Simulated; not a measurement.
# SiGeH₂ (triplet): inputs that go wrong at a displaced geometry (v2)

2 inputs are run for SiGeH₂ (triplet) as typed; the log has to tell whether the result can be used and what must change.

The runs use an electronic-structure code, Gaussian basis; the settings change from run to run.

25 further runs of the same task are left out: 10 that didn't finish, 15 set aside as unsound or not needed.

### Step 1. The geometry

The geometry is a PBE0/def2-TZVP stationary point (not a proven minimum) with its atoms shifted at random (size 0.100 Å). No spin-orbit coupling is included. The filled d shell of Ge may be among the frozen orbitals whatever the setting's name suggests; the logs give the count.

4 atoms, charge 0, spin multiplicity 3.

Atoms are counted from 1 here; the program's logs count them from 0.

Bond lengths: Si1–Ge2 2.336 Å, Si1–H3 1.481 Å, Si1–H4 1.572 Å. Angles: Ge2–Si1–H3 127.1°, Ge2–Si1–H4 126.1°, H3–Si1–H4 106.1°.

### Step 2. Input 1

in.yaml reads:

```yaml
crystal:
  periodic: [false, false, false]
  atoms:
    - {symbol: Si, position_ang: [0.117485, -0.004906, 1.629694]}
    - {symbol: Ge, position_ang: [-0.047389, 0.003467, -0.700739]}
    - {symbol: H, position_ang: [0.029232, 1.162993, 2.536131]}
    - {symbol: H, position_ang: [0.112340, -1.276175, 2.554345]}
basis:
  gaussian: {orbitals: cc-pVDZ}
magnetization: {spin_polarized: true, initial_magnetization: 3}
correlation: {method: mp2, electrons: valence}
accuracy: high
scf: {lower_state_search: off}
```

On the command line:

```console
$ dft run in.yaml --threads 1 --pin off --events-out ev --progress --plain --max-ram 2393MiB
```

The log of the run:

```text
Error: a molecule whose nuclei and cores have a total charge of 48 cannot have a net charge of 0 together with 3 unpaired electrons
```

Wall time 0.03 s (1 thread of Arm Neoverse V2, shared host).

**Diagnosis.** The run was refused. The number of unpaired electrons doesn't fit the electron count. Fix: make charge and initial_magnetization agree.

### Step 3. Input 2

in.yaml reads:

```yaml
crystal:
  periodic: [false, false, false]
  atoms:
    - {symbol: Si, position_ang: [0.062173, -0.002596, 0.862434]}
    - {symbol: Ge, position_ang: [-0.025078, 0.001835, -0.370831]}
    - {symbol: H, position_ang: [0.015470, 0.615456, 1.342121]}
    - {symbol: H, position_ang: [0.059450, -0.675352, 1.351759]}
basis:
  gaussian: {orbitals: cc-pVDZ}
magnetization: {spin_polarized: false, initial_magnetization: 2}
correlation: {method: bccd, electrons: outside_noble_gas}
output: {forces: true}
```

Launched as before.

The log of the run:

```text
Functional definition: HF
  name "HF"
  cite "Fock, Z. Phys. 61, 126 (1930) doi:10.1007/BF01340294"
  parent pbe
  exchange = exact_x
  correlation = 0
605 factors; integrals over basis functions are off by at most 2.9e-4 eV
mean field evaluation 1: about -64299.5314 eV, gradient 1.3e1 eV
mean field evaluation 2: about -64299.5483 eV, gradient 1.3e1 eV
mean field evaluation 4: about -64300.6699 eV, gradient 2.5e0 eV
mean field evaluation 8: about -64300.7284 eV, gradient 3.3e-2 eV
mean field evaluation 16: about -64300.7065 eV, gradient 5.8e-1 eV
mean field evaluation 32: about -64297.0741 eV, gradient 1.5e-3 eV
mean field -64300.72841369 eV, -2363.0081846039 hartree, gradient 1.3e-6 eV, S^2 2.000000; 0 other end points of the search recorded, 0 dependent functions left out
19 core orbitals not correlated: weight in the atoms' cores, before any rotation towards them, 0.998 or more for the frozen orbitals, at most 0.001 for the correlated occupied ones
reference -64300.72841369 eV, -2363.0081846039 hartree; 6, 4 occupied and 30, 32 virtual orbitals, 605 factors
second order -4.16109856 eV of doubles, -0.06125765 eV of singles
cycle   1  -4.82411120 eV  change   -6.0e-1 eV  update   6.1e-2
cycle   2  -5.01099654 eV  change   -1.9e-1 eV  update   2.3e-2
cycle   3  -5.01858240 eV  change   -7.6e-3 eV  update   9.1e-3
cycle   4  -5.01107445 eV  change    7.5e-3 eV  update   3.4e-3
cycle   5  -5.01025185 eV  change    8.2e-4 eV  update   9.9e-4
cycle   6  -5.01030812 eV  change   -5.6e-5 eV  update   2.7e-4
cycle   7  -5.01038235 eV  change   -7.4e-5 eV  update   9.7e-5
cycle   8  -5.01039746 eV  change   -1.5e-5 eV  update   3.6e-5
cycle   9  -5.01038843 eV  change    9.0e-6 eV  update   1.3e-5
cycle  10  -5.01039139 eV  change   -3.0e-6 eV  update   4.7e-6
cycle  11  -5.01039191 eV  change   -5.2e-7 eV  update   1.9e-6
the calculation of the forces begins
Total energy: -64305.73880560 eV, -2363.1923131104 hartree
Atom 0 at     0.062173    -0.002596     0.862434 Å, force    13.301261   -11.693272    40.241673 eV/Å
Atom 1 at    -0.025078     0.001835    -0.370831 Å, force    -8.874144     0.466208  -129.133946 eV/Å
Atom 2 at     0.015470     0.615456     1.342121 Å, force    -4.502944    63.713940    50.107881 eV/Å
Atom 3 at     0.059450    -0.675352     1.351759 Å, force     0.075827   -52.486875    38.784392 eV/Å
Dipole moment:     0.021898    -0.001082     0.190429 e Å
```

It took 3.8 s on 1 thread of Arm Neoverse V2, shared host.

What is wrong: The run converged, which proves nothing about the input. The coordinates are scaled by the bohr-ångström factor. The shortest distance is 0.78 Å, against 1.48 Å in the geometry of step 1. Its energy belongs to another geometry. Fix: restore the coordinates in ångström.

### Step 4. How the runs ended

```
input                 level      ended                                                            cause    time
    1    MP2 on UHF/cc-pVDZ    refused  the number of unpaired electrons doesn't fit the electron count  0.03 s
    2  BCCD on ROHF/cc-pVDZ  converged           the coordinates are scaled by the bohr-ångström factor   3.8 s
```

1 refused, 1 converged. The input that converges on a wrong geometry or spin is the dangerous one: no error points at it, so geometry and ⟨S²⟩ have to be checked.
